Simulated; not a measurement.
# CH₆O₃Sn: a spread of methods and bases

Aim: run CH₆O₃Sn under a spread of inputs, and see what each costs and gives.

The runs use an electronic-structure code, Gaussian basis; the settings change from run to run.

**1. The geometry**

The geometry comes from an earlier relaxation with PBE0-D4 in a triple-zeta def2 set; it is a stationary point, not always the lowest conformer. Sn takes a core potential in def2 sets; no spin-orbit term is included.

SMILES `[CH3][Sn]([OH])([OH])[OH]`, 11 atoms, charge 0, spin multiplicity 1.

Atoms are counted from 1 here; the program's logs count them from 0.

Bond lengths: C1–Sn2 2.109 Å, C1–H6 1.089 Å, C1–H7 1.089 Å, C1–H8 1.089 Å, Sn2–O3 1.959 Å, Sn2–O4 1.959 Å, Sn2–O5 1.959 Å, O3–H9 0.961 Å, O4–H10 0.961 Å, O5–H11 0.961 Å. Angles: Sn2–C1–H6 109.0°, Sn2–C1–H7 108.9°, Sn2–C1–H8 109.1°, H6–C1–H7 109.9°, H6–C1–H8 109.9°, H7–C1–H8 109.9°, C1–Sn2–O3 112.5°, C1–Sn2–O4 112.6°, C1–Sn2–O5 112.6°, O3–Sn2–O4 106.2°, O3–Sn2–O5 106.2°, O4–Sn2–O5 106.2°, Sn2–O3–H9 111.8°, Sn2–O4–H10 111.8°, Sn2–O5–H11 111.8°.

**2. B3LYP5/ANO-RCC-VTZP**

This run has a grid of angular degree 11.

Contents of in.yaml:

```yaml
crystal:
  periodic: [false, false, false]
  atoms:
    - {symbol: C, position_ang: [-1.623700, 0.828716, 0.155808]}
    - {symbol: Sn, position_ang: [0.247149, -0.128288, -0.021139]}
    - {symbol: O, position_ang: [0.622158, -1.326629, 1.483053]}
    - {symbol: O, position_ang: [1.738154, 1.140977, -0.094167]}
    - {symbol: O, position_ang: [0.381928, -1.224158, -1.639912]}
    - {symbol: H, position_ang: [-1.493872, 1.764478, 0.697485]}
    - {symbol: H, position_ang: [-2.014271, 1.028212, -0.840960]}
    - {symbol: H, position_ang: [-2.307578, 0.177885, 0.698679]}
    - {symbol: H, position_ang: [1.491550, -1.166244, 1.859573]}
    - {symbol: H, position_ang: [2.326572, 0.958982, -0.831713]}
    - {symbol: H, position_ang: [0.697213, -2.110931, -1.446106]}
basis:
  gaussian: {orbitals: ANO-RCC-VTZP, final_grid: {core_spheres: 5, valence_spheres: 4, degree: 11}}
hamiltonian: {xc: {name: B3LYP5}}
output: {forces: true}
```

Launch:

```
> dft run in.yaml --threads 4 --pin off --events-out ev --progress --plain --max-ram 10444MiB
```

Standard output (excerpt; [...] marks lines left out):

```text
Functional definition: B3LYP5
  name "B3LYP5"
  cite "Stephens, Devlin, Chabalowski & Frisch, J. Phys. Chem. 98, 11623 (1994) doi:10.1021/j100096a001"
  cite "Becke, Phys. Rev. A 38, 3098 (1988) doi:10.1103/PhysRevA.38.3098"
  cite "Lee, Yang & Parr, Phys. Rev. B 37, 785 (1988) doi:10.1103/PhysRevB.37.785"
  cite "Vosko, Wilk & Nusair, Can. J. Phys. 58, 1200 (1980) doi:10.1139/p80-159"
[...]
1994 factors; their error is unknown
[...]
mean field -175350.39020156 eV, -6444.0079831438 hartree, gradient 5.9e-5 eV, S^2 0.000000; 0 other end points of the search recorded, 0 dependent functions left out
[...]
reference -175350.39056453 eV, -6444.0079964827 hartree; 43, 43 occupied and 229, 229 virtual orbitals, 1994 factors
Total energy: -175350.39056453 eV, -6444.0079964827 hartree
Relativity: scalar
Atom 0 at    -1.623700     0.828716     0.155808 Å, force    -0.218949     0.073094     0.023946 eV/Å
Atom 1 at     0.247149    -0.128288    -0.021139 Å, force    -0.077026     0.118766     0.206994 eV/Å
Atom 2 at     0.622158    -1.326629     1.483053 Å, force    -0.062860    -0.093123     0.079746 eV/Å
Atom 3 at     1.738154     1.140977    -0.094167 Å, force     0.129548     0.148415    -0.040035 eV/Å
Atom 4 at     0.381928    -1.224158    -1.639912 Å, force     0.066262    -0.237490    -0.442457 eV/Å
Atom 5 at    -1.493872     1.764478     0.697485 Å, force    -0.099579     0.047019     0.019239 eV/Å
Atom 6 at    -2.014271     1.028212    -0.840960 Å, force     0.006969    -0.047335     0.087342 eV/Å
Atom 7 at    -2.307578     0.177885     0.698679 Å, force     0.046876     0.031225    -0.070358 eV/Å
Atom 8 at     1.491550    -1.166244     1.859573 Å, force     0.104176    -0.102078     0.113283 eV/Å
Atom 9 at     2.326572     0.958982    -0.831713 Å, force     0.163123     0.069447    -0.068708 eV/Å
Atom 10 at     0.697213    -2.110931    -1.446106 Å, force    -0.058540    -0.007940     0.091007 eV/Å
Dipole moment:    -0.097967     0.053138     0.012223 e Å
```

Run time: 32 s. Hardware: 4 threads of Intel Xeon at 2.50GHz, shared host; peak memory 1.4 GiB.

Largest force 0.507 eV/Å, dipole 0.54 D.

**3. wPBEh/def2-TZVPD**

Set apart from the defaults: charge +1, multiplicity 2, atoms shaken by 0.08 Å.

Contents of in.yaml:

```yaml
crystal:
  periodic: [false, false, false]
  atoms:
    - {symbol: C, position_ang: [-1.591622, 0.834501, 0.259963]}
    - {symbol: Sn, position_ang: [0.179126, -0.014834, -0.198063]}
    - {symbol: O, position_ang: [0.472079, -1.242350, 1.495128]}
    - {symbol: O, position_ang: [1.591235, 1.149464, -0.115936]}
    - {symbol: O, position_ang: [0.395340, -1.102576, -1.574894]}
    - {symbol: H, position_ang: [-1.642369, 1.846118, 0.604353]}
    - {symbol: H, position_ang: [-1.922950, 0.880296, -0.825873]}
    - {symbol: H, position_ang: [-2.185454, 0.248140, 0.587251]}
    - {symbol: H, position_ang: [1.473163, -0.987919, 1.952898]}
    - {symbol: H, position_ang: [2.406273, 1.057878, -0.860997]}
    - {symbol: H, position_ang: [0.737914, -2.256483, -1.423636]}
basis:
  gaussian: {orbitals: def2-TZVPD}
total_charge: 1
magnetization: {spin_polarized: true, initial_magnetization: 1}
hamiltonian: {xc: {name: wPBEh}}
output: {forces: true}
```

Launched as before.

Standard output (excerpt; [...] marks lines left out):

```text
Functional definition: wPBEh
  name "wPBEh"
  cite "Heyd, Scuseria & Ernzerhof, J. Chem. Phys. 118, 8207 (2003) doi:10.1063/1.1564060"
  cite "Krukau, Vydrov, Izmaylov & Scuseria, J. Chem. Phys. 125, 224106 (2006) doi:10.1063/1.2404663"
  cite "Heyd & Scuseria, J. Chem. Phys. 120, 7274 (2004) doi:10.1063/1.1668634"
  cite "Ernzerhof & Perdew, J. Chem. Phys. 109, 3313 (1998) doi:10.1063/1.476928"
  cite "Perdew, Burke & Ernzerhof, Phys. Rev. Lett. 77, 3865 (1996) doi:10.1103/PhysRevLett.77.3865"
  parent pbe
[...]
1520 factors; their error is unknown
181 factors; integrals over basis functions are off by at most 5.2e-7 eV
[...]
mean field -13091.57492278 eV, -481.1065046240 hartree, gradient 1.9e-5 eV, S^2 0.758199; 4 other end points of the search recorded, 0 dependent functions left out
[...]
Atom 1 at     0.179126    -0.014834    -0.198063 Å, force    -1.421729     1.477109     3.558496 eV/Å
Atom 2 at     0.472079    -1.242350     1.495128 Å, force     4.011701     0.800818     2.049323 eV/Å
Atom 3 at     1.591235     1.149464    -0.115936 Å, force     5.860103     1.578081    -2.780495 eV/Å
Atom 4 at     0.395340    -1.102576    -1.574894 Å, force     2.287377    -9.322064    -3.720038 eV/Å
Atom 5 at    -1.642369     1.846118     0.604353 Å, force     0.408382     0.354820     0.617133 eV/Å
Atom 6 at    -1.922950     0.880296    -0.825873 Å, force     0.252520     0.262942     0.690058 eV/Å
Atom 7 at    -2.185454     0.248140     0.587251 Å, force    -7.529617    -7.501962     5.107638 eV/Å
Atom 8 at     1.473163    -0.987919     1.952898 Å, force    -3.815051    -0.978198    -1.520037 eV/Å
Atom 9 at     2.406273     1.057878    -0.860997 Å, force    -3.429848     0.363468     3.115564 eV/Å
Atom 10 at     0.737914    -2.256483    -1.423636 Å, force    -1.742168     5.635709    -0.800674 eV/Å
Dipole moment:     0.139948    -0.363701     0.291108 e Å
```

Run time: 80 s. Hardware: 4 threads of Intel Xeon at 2.50GHz, shared host; peak memory 1.5 GiB.

Largest force 11.792 eV/Å, ⟨S²⟩ 0.758.

**4. BLYP/def2-SVPD**

Options: density fitting with def2-universal-jkfit, finite nuclei, relativity set to none.

Contents of in.yaml:

```yaml
crystal:
  periodic: [false, false, false]
  atoms:
    - {symbol: C, position_ang: [-1.623700, 0.828716, 0.155808]}
    - {symbol: Sn, position_ang: [0.247149, -0.128288, -0.021139]}
    - {symbol: O, position_ang: [0.622158, -1.326629, 1.483053]}
    - {symbol: O, position_ang: [1.738154, 1.140977, -0.094167]}
    - {symbol: O, position_ang: [0.381928, -1.224158, -1.639912]}
    - {symbol: H, position_ang: [-1.493872, 1.764478, 0.697485]}
    - {symbol: H, position_ang: [-2.014271, 1.028212, -0.840960]}
    - {symbol: H, position_ang: [-2.307578, 0.177885, 0.698679]}
    - {symbol: H, position_ang: [1.491550, -1.166244, 1.859573]}
    - {symbol: H, position_ang: [2.326572, 0.958982, -0.831713]}
    - {symbol: H, position_ang: [0.697213, -2.110931, -1.446106]}
basis:
  gaussian: {orbitals: def2-SVPD, fitting: {mean_field: def2-universal-jkfit}, nuclear_model: gaussian}
hamiltonian: {xc: {name: BLYP}, pseudopotentials: {relativity: none}}
```

Same command.

Standard output:

```text
Functional definition: BLYP
  name "BLYP"
  cite "Becke, Phys. Rev. A 38, 3098 (1988) doi:10.1103/PhysRevA.38.3098"
  cite "Lee, Yang & Parr, Phys. Rev. B 37, 785 (1988) doi:10.1103/PhysRevB.37.785"
  parameter beta = 0.0042
  parameter a = 0.04918
  parameter b = 0.132
  parameter c = 0.2533
  parameter d = 0.349
  exchange = b88_x(beta = beta)
  correlation = lyp_c(a = a, b = b, c = c, d = d)
632 factors; integrals over basis functions are off by at most 2.4e-1 eV
mean field evaluation 1: about -13073.0048 eV, gradient 1.2e2 eV
mean field evaluation 2: about -12945.7564 eV, gradient 2.6e2 eV
mean field evaluation 4: about -13098.5143 eV, gradient 2.9e1 eV
mean field evaluation 8: about -13100.5969 eV, gradient 1.8e-1 eV
mean field evaluation 16: about -13100.5970 eV, gradient 1.7e-5 eV
mean field -13100.59700602 eV, -481.4380600677 hartree, gradient 1.7e-5 eV, S^2 0.000000; 0 other end points of the search recorded, 0 dependent functions left out
reference -13100.59742096 eV, -481.4380753164 hartree; 29, 29 occupied and 140, 140 virtual orbitals, 632 factors
Total energy: -13100.59742096 eV, -481.4380753164 hartree
```

It took 4.4 s on 4 threads of Intel Xeon at 2.50GHz, shared host.

**5. CAM-B3LYP/def2-TZVPP**

in.yaml, as its differences from that of step 4:

```diff
@@ -15,3 +15,4 @@
 basis:
-  gaussian: {orbitals: def2-SVPD, fitting: {mean_field: def2-universal-jkfit}, nuclear_model: gaussian}
-hamiltonian: {xc: {name: BLYP}, pseudopotentials: {relativity: none}}
+  gaussian: {orbitals: def2-TZVPP}
+hamiltonian: {xc: {name: CAM-B3LYP}}
+output: {forces: true}
```

Launched as before.

Standard output (excerpt; [...] marks lines left out):

```text
Functional definition: CAM-B3LYP
  name "CAM-B3LYP"
  cite "Yanai, Tew & Handy, Chem. Phys. Lett. 393, 51 (2004) doi:10.1016/j.cplett.2004.06.011"
  cite "Iikura, Tsuneda, Yanai & Hirao, J. Chem. Phys. 115, 3540 (2001) doi:10.1063/1.1383587"
  cite "Becke, Phys. Rev. A 38, 3098 (1988) doi:10.1103/PhysRevA.38.3098"
  cite "Lee, Yang & Parr, Phys. Rev. B 37, 785 (1988) doi:10.1103/PhysRevB.37.785"
  cite "Vosko, Wilk & Nusair, Can. J. Phys. 58, 1200 (1980) doi:10.1139/p80-159"
[...]
  # Exact exchange under (alpha + beta erf(omega r))/r, Becke's under what is left of 1/r.
[...]
1419 factors; their error is unknown
342 factors; integrals over basis functions are off by at most 8.7e-6 eV
[...]
mean field -13109.65578302 eV, -481.7709639823 hartree, gradient 4.7e-5 eV, S^2 0.000000; 0 other end points of the search recorded, 0 dependent functions left out
[...]
Atom 1 at     0.247149    -0.128288    -0.021139 Å, force    -0.058279     0.024662     0.010303 eV/Å
Atom 2 at     0.622158    -1.326629     1.483053 Å, force     0.084528     0.068918    -0.024755 eV/Å
Atom 3 at     1.738154     1.140977    -0.094167 Å, force     0.000239    -0.078356    -0.078936 eV/Å
Atom 4 at     0.381928    -1.224158    -1.639912 Å, force     0.031654    -0.048897     0.092467 eV/Å
Atom 5 at    -1.493872     1.764478     0.697485 Å, force    -0.029655    -0.086982    -0.052392 eV/Å
Atom 6 at    -2.014271     1.028212    -0.840960 Å, force     0.020261    -0.007258     0.103024 eV/Å
Atom 7 at    -2.307578     0.177885     0.698679 Å, force     0.057676     0.070630    -0.056331 eV/Å
Atom 8 at     1.491550    -1.166244     1.859573 Å, force    -0.051693    -0.053186     0.021474 eV/Å
Atom 9 at     2.326572     0.958982    -0.831713 Å, force     0.006411     0.054802     0.052986 eV/Å
Atom 10 at     0.697213    -2.110931    -1.446106 Å, force    -0.017881     0.030373    -0.067457 eV/Å
Dipole moment:    -0.063691     0.033005     0.005363 e Å
```

Run time: 17 s. Hardware: 4 threads of Intel Xeon at 2.50GHz, shared host; peak memory 0.85 GiB.

Largest force 0.112 eV/Å, dipole 0.35 D.

**6. CAM-B3LYP/def2-TZVPP**

This run has D3(BJ) with three-body dispersion, relativity set to none, the search for lower states set to full.

in.yaml, as its differences from that of step 5:

```diff
@@ -16,3 +16,4 @@
   gaussian: {orbitals: def2-TZVPP}
-hamiltonian: {xc: {name: CAM-B3LYP}}
+hamiltonian: {xc: {name: CAM-B3LYP}, dispersion: d3bjatm, pseudopotentials: {relativity: none}}
+scf: {lower_state_search: full}
 output: {forces: true}
```

The command is unchanged.

Standard output (excerpt; [...] marks lines left out):

```text
Functional definition: CAM-B3LYP
  name "CAM-B3LYP"
  cite "Yanai, Tew & Handy, Chem. Phys. Lett. 393, 51 (2004) doi:10.1016/j.cplett.2004.06.011"
  cite "Iikura, Tsuneda, Yanai & Hirao, J. Chem. Phys. 115, 3540 (2001) doi:10.1063/1.1383587"
  cite "Becke, Phys. Rev. A 38, 3098 (1988) doi:10.1103/PhysRevA.38.3098"
  cite "Lee, Yang & Parr, Phys. Rev. B 37, 785 (1988) doi:10.1103/PhysRevB.37.785"
  cite "Vosko, Wilk & Nusair, Can. J. Phys. 58, 1200 (1980) doi:10.1139/p80-159"
[...]
  # Exact exchange under (alpha + beta erf(omega r))/r, Becke's under what is left of 1/r.
[...]
1419 factors; their error is unknown
342 factors; integrals over basis functions are off by at most 8.7e-6 eV
[...]
mean field -13109.65578302 eV, -481.7709639823 hartree, gradient 4.7e-5 eV, S^2 0.000000; 0 other end points of the search recorded, 0 dependent functions left out
[...]
Atom 1 at     0.247149    -0.128288    -0.021139 Å, force    -0.059782     0.025429     0.010447 eV/Å
Atom 2 at     0.622158    -1.326629     1.483053 Å, force     0.082078     0.073470    -0.030091 eV/Å
Atom 3 at     1.738154     1.140977    -0.094167 Å, force    -0.006014    -0.082322    -0.078325 eV/Å
Atom 4 at     0.381928    -1.224158    -1.639912 Å, force     0.030257    -0.044312     0.098143 eV/Å
Atom 5 at    -1.493872     1.764478     0.697485 Å, force    -0.026680    -0.089249    -0.053063 eV/Å
Atom 6 at    -2.014271     1.028212    -0.840960 Å, force     0.023629    -0.008961     0.103465 eV/Å
Atom 7 at    -2.307578     0.177885     0.698679 Å, force     0.061245     0.069526    -0.057034 eV/Å
Atom 8 at     1.491550    -1.166244     1.859573 Å, force    -0.053468    -0.051274     0.018004 eV/Å
Atom 9 at     2.326572     0.958982    -0.831713 Å, force     0.002932     0.052519     0.054221 eV/Å
Atom 10 at     0.697213    -2.110931    -1.446106 Å, force    -0.018355     0.033678    -0.064683 eV/Å
Dipole moment:    -0.063691     0.033005     0.005363 e Å
```

It took 18 s on 4 threads of Intel Xeon at 2.50GHz, shared host; peak memory 0.86 GiB.

Largest force 0.114 eV/Å, dipole 0.35 D.

(Continued in part 2 of 2.)
